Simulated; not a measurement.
# PbF2: stress in a strained cell, part 2 of 2

Aim: deform PbF2 (equal xx and yy strain of -1 %) and compute stress, forces and field gradients with LAPW, PAW and all-electron datasets made for the crystal.

DFT LDA; a database cell (COD). «Crystal datasets» are all-electron PAW datasets made for this crystal.

**5. Datasets made for this crystal**

The input, input.yaml:

```yaml
crystal:
  lattice:
    - [0.0, 2.9401515, 2.96985]
    - [2.9401515, 0.0, 2.96985]
    - [2.9401515, 2.9401515, 0.0]
  atoms:
    - { symbol: Pb, position: [0.0, 0.0, 0.0] }
    - { symbol: F, position: [0.25, 0.25, 0.25] }
    - { symbol: F, position: [0.75, 0.75, 0.75] }
kpoints:
  mp_grid: { grid: [7, 7, 7] }
scf:
  occupations: { method: fermi_dirac, width: 0.03 }
hamiltonian:
  xc: lda
  pseudopotentials: { kind: all_electron, datasets: crystal }
output:
  forces: true
  stress: true
  eigenvalues: true
  efg: { contact_densities: true }
```

Command:

```bash
> dft run input.yaml --threads 1 --pin off --max-ram 4096MiB --backend cpu --events-out ev --progress --plain --runs-dir out
```

Output:

```text
hamiltonian.pseudopotentials.datasets: crystal makes datasets for this crystal and solves the spheres of its atoms anew in each pass: cutoff 280.0 eV, the density's 1120.0 eV; for an error of 0.50 meV an atom under PBE, 1.5 meV for the cell; an energy difference from a run of another recipe may be off by several times the error for the cell, under r2SCAN by more, where some 0.1 meV an atom stays at smaller errors; F in spheres of 1.175 Å, 7 of its electrons in bands; Pb in spheres of 1.376 Å, 14 of its electrons in bands, 8 on its site; only band paths and densities of states list, in semicore columns, the levels of the semicore shells that are solved separately: 5s of Pb, 5p of Pb
Pb: output.efg is read without spin–orbit coupling, which moves field gradients at and beside such atoms by some per cent and up to a factor of two; PAW files take it under magnetization.noncollinear and magnetization.spin_orbit
Engine: dft
Pseudopotentials: kind: all_electron
Pseudopotential: Pb, paw, valence charge 22, recommended cutoff 280 eV (normal), Koelling and Harmon's equation, gaussian nucleus
Pseudopotential: F, paw, valence charge 7, recommended cutoff 280 eV (normal), Koelling and Harmon's equation, gaussian nucleus
Functional definition: SPW92
  exchange = slater_x
  correlation = pw_c
Crystal: 3 atoms, lattice volume = 51.346 Å³
Basis set: ecut = 280 eV, 537 PW (Γ)
Bands: 18, of which v1, the nominal top of the filled ones, is band 14 counted from 1 (13 counted from 0)
Symmetry: 16 space group operations
Space group: I4/mmm (ITA 139), of the structure as read, at distance tolerance 3.7e-5 Å
k-points: 40 of 343
Non-local potential: Pb, projectors of the file, l = 0: 1, l = 1: 1, l = 2: 2
Non-local potential: F, projectors of the file, l = 0: 2, l = 1: 2
PAW form: soft (Blöchl's): semilocal exchange-correlation on the pseudo side does not see the compensation charge
PAW one-centre angular grid: Pb, 590 points (default); XC on its mesh's 1809 points in the sphere
PAW one-centre angular grid: F, 110 points (default); XC on its mesh's 1983 points in the sphere
Initial density: superposition of atomic densities (neutral atoms: chi_scale 0, normalization atom)
Initial wavefunctions: pseudopotential atomic-orbital guess
Functional: x = slater, c = lda
iter 1 solved again at ethr=1.71e-2 eV; its pass at ethr=1.00e-1 eV (dr2=4.78e0 eV) is discarded
SCF iter   1: F=—  HF=-573174.206417 eV  |F-HF|=—  |Δ(HF+E_count)|=         —  Δρ=9.06e-2  dr2=4.78e0  ethr=1.71e-2  ⟨swp⟩=2.1  Hψ=3408  notcnv=0
preconditioner: auto → none  [insulator: Δε(μ)=5.344 eV  Ē_g=17.596 eV  σ=0.030 eV  W_gap=1.00  n_scr=14 (ndim 8)  ℏωp=27.4 eV  f_vac=0.050  D(μ)=0.00/eV (n_scr^D=0)  ε∞_Penn≈3.4]
SCF iter   2: F=—  HF=-573173.169359 eV  |F-HF|=—  |Δ(HF+E_count)|=    1.04e0  Δρ=5.82e-2  dr2=1.13e0  ethr=1.71e-2  ⟨swp⟩=3.0  Hψ=1924  notcnv=0
iter 3 solved again at ethr=3.76e-4 eV; its pass at ethr=4.05e-3 eV (dr2=1.05e-1 eV) is discarded
SCF iter   3: F=—  HF=-573172.619829 eV  |F-HF|=—  |Δ(HF+E_count)|=   5.50e-1  Δρ=1.23e-2  dr2=1.07e-1  ethr=3.76e-4  ⟨swp⟩=2.0  Hψ=3495  notcnv=0
SCF iter   4: F=—  HF=-573172.595650 eV  |F-HF|=—  |Δ(HF+E_count)|=   2.42e-2  Δρ=3.55e-3  dr2=5.89e-3  ethr=3.76e-4  ⟨swp⟩=3.0  Hψ=1657  notcnv=0
SCF iter   5: F=—  HF=-573172.595304 eV  |F-HF|=—  |Δ(HF+E_count)|=   3.46e-4  Δρ=6.20e-4  dr2=1.96e-4  ethr=2.10e-5  ⟨swp⟩=3.0  Hψ=1565  notcnv=0
SCF iter   6: F=—  HF=-573172.595233 eV  |F-HF|=—  |Δ(HF+E_count)|=   7.13e-5  Δρ=6.24e-5  dr2=4.86e-7  ethr=6.99e-7  ⟨swp⟩=3.0  Hψ=1802  notcnv=0
SCF iter   7: F=—  HF=-573172.595232 eV  |F-HF|=—  |Δ(HF+E_count)|=   6.41e-7  Δρ=4.36e-5  dr2=8.53e-7  ethr=1.74e-9  ⟨swp⟩=3.0  Hψ=1651  notcnv=0
SCF iter   8: F=-573172.595232 eV  HF=-573172.595232 eV  |F-HF|=3.25e-8  |Δ(HF+E_count)|=   2.38e-7  Δρ=6.65e-6  dr2=2.81e-8  ethr=1.74e-9  ⟨swp⟩=3.0  Hψ=1509  notcnv=0
SCF 1 converged in 8 iterations: F = -573172.595233 eV  dr2 = 2.81e-8
  Residual-converged pass: ⟨swp⟩=3.4  Hψ=1473  notcnv=0  max |occ|·‖R‖ = 6.4e-6 eV (tolerance 6.5e-6 eV)  dr2=2.70e-8  dr2_onsite=1.49e-8  max |Δocc| = 0.0e0
SCF converged after 8 iterations
Free energy (F): -573172.595233 eV
Harris-Foulkes:  -573172.595233 eV  (|F-HF|=3.25e-8)
Internal energy: -573172.595233 eV  (E = F + TS)
E sigma→0 (E₀):  -573172.595233 eV
Past the cutoff: the bands carry plane waves up to 1.75 times it, of which those up to 1.5 times it add -0.000207 eV an atom, each by itself; the spheres take 0.000292 eV an atom off the energy for waves past 1.75 times it
By the cutoff:   a pressure is off by up to 0.008 GPa (1.2 times the spheres' own share and the shells' term, over an atom's volume, and 0.004 GPa: a bound that held against runs at twice the plane waves)
Past the cutoffs: a stress includes 0.0033 GPa for waves and charges beyond them, in addition to the slope of what the spheres take
In the spheres:  the bands' charges fall short by 4.5e-7 e at most (sound up to 1e-3), those of shells solved beside the bands by 6.5e-8 e (sound up to 5e-4)
Fermi energy:    9.698634 eV
--- Per-component energies (eV) ---
  The terms above E_closure are by the made datasets' own strengths, without shells solved beside the bands.
--- Forces (eV/Å), atoms counted from 1 ---
  atom   1  Pb     0.00000000     0.00000000     0.00000000
  atom   2  F      0.00000000     0.00000000    -0.00000000
  atom   3  F      0.00000000     0.00000000     0.00000000
  max |Σ_I F_I| component: 6.94e-18 eV/Å
--- Stress (GPa, compression-positive) ---
       -3.371073       0.000000      -0.000000
        0.000000      -3.371073      -0.000000
       -0.000000      -0.000000      -3.932241
  P = ⅓ Tr σ = -3.5581 GPa (-35.581 kbar)
  It holds what live shells' own plane waves past their cutoff add
--- PAW observables at the nuclei: V_zz in 10²¹ V/m², potentials from the cell's mean, atoms counted from 1 ---
  atom   1  Pb V_zz =    -0.602348   η = 0.0000   by run symmetry: allowed
            electrostatic potential = -17470.040073 V   contact ρ = 16457749.844397 e/Å³
  atom   2  F  V_zz =    +0.205885   η = 0.0000   by run symmetry: allowed
            electrostatic potential = -738.037986 V   contact ρ = 3087.362034 e/Å³
  atom   3  F  V_zz =    +0.205885   η = 0.0000   by run symmetry: allowed
            electrostatic potential = -738.037986 V   contact ρ = 3087.362034 e/Å³
--- Band table (eV; the first three rows and the last of 40) ---
  k-point 0: bands = ["-13.2743", "-12.5796", "-6.7547", "-6.7482", "-6.7482", "-6.6698", "-6.6677", "2.8193", "4.9693", "4.9693", "4.9908", "5.4328", "5.5045", "5.5045", "14.1351", "14.1351"]
  k-point 1: bands = ["-13.2307", "-12.6196", "-6.7436", "-6.7392", "-6.7029", "-6.6699", "-6.6675", "2.4659", "4.8097", "4.9277", "4.9346", "5.4273", "5.4696", "6.0168", "13.4697", "14.3133"]
  k-point 2: bands = ["-13.1203", "-12.7182", "-6.7298", "-6.7262", "-6.6628", "-6.6597", "-6.6007", "1.8803", "4.5748", "4.8256", "4.8368", "5.3648", "5.3913", "6.8650", "12.7080", "14.7240"]
  k-point 39: bands = ["-12.9556", "-12.8458", "-6.7033", "-6.6542", "-6.6486", "-6.6315", "-6.5067", "0.9226", "3.8504", "3.9203", "5.7208", "5.8838", "5.8975", "7.4677", "12.1496", "14.7439"]
```

Run time: 7.2 s. Hardware: 1 thread of Arm Neoverse V1, shared host; peak memory 0.49 GiB.

Read from it: pressure -3.56 GPa; gap on the k mesh 4.25 eV (an odd mesh misses the zone boundary); Vzz Pb1 -0.60 (η = 0.00), F2 0.21 (η = 0.00) (10²¹ V/m²).

**6. Stress and forces compared**

Stress (GPa, compression positive):

```
          method     xx     yy     zz    yz    xz    xy
            LAPW  -3.37  -3.37  -3.93  0.00  0.00  0.00
             PAW  -3.40  -3.40  -3.97  0.00  0.00  0.00
crystal datasets  -3.37  -3.37  -3.93  0.00  0.00  0.00
```

| method | pressure (GPa) | gap on the k mesh (eV) | Vzz Pb1 (10²¹ V/m²) | Vzz F2 (10²¹ V/m²) | SCF cycles, by the record's count |
| --- | --- | --- | --- | --- | --- |
| LAPW | -3.56 | 4.25 | – | – | 8 |
| PAW | -3.59 | 4.27 | -0.57 | 0.21 | 6 |
| crystal datasets | -3.56 | 4.25 | -0.60 | 0.21 | 8 |

**7. Outcome**

What follows sums up all 2 parts.

| quantity | value |
| --- | --- |
| pressure | LAPW -3.56, PAW -3.59, crystal datasets -3.56 GPa |
| largest shear or deviatoric stress (LAPW) | 0.37 GPa |

In words: The largest part of the stress beyond the pressure is 0.37 GPa in size, in the zz component; the atoms are carried along and not relaxed. No run of the undeformed cell stands beside it, so pressure and stress hold what the given cell had before the change, as far as its symmetry allows. PAW: stress within 0.04 GPa of LAPW. Crystal datasets: stress within 0.01 GPa of LAPW. Spin-orbit coupling is left out, though the cell holds Pb; in elements this heavy it can shift bands and gaps by tenths of an eV.

These are semilocal Kohn-Sham gaps, which aren't the measured quantity. Such gaps usually fall short of the measured ones; spin-orbit coupling, left out here, narrows gaps with Pb, so the two errors partly cancel.
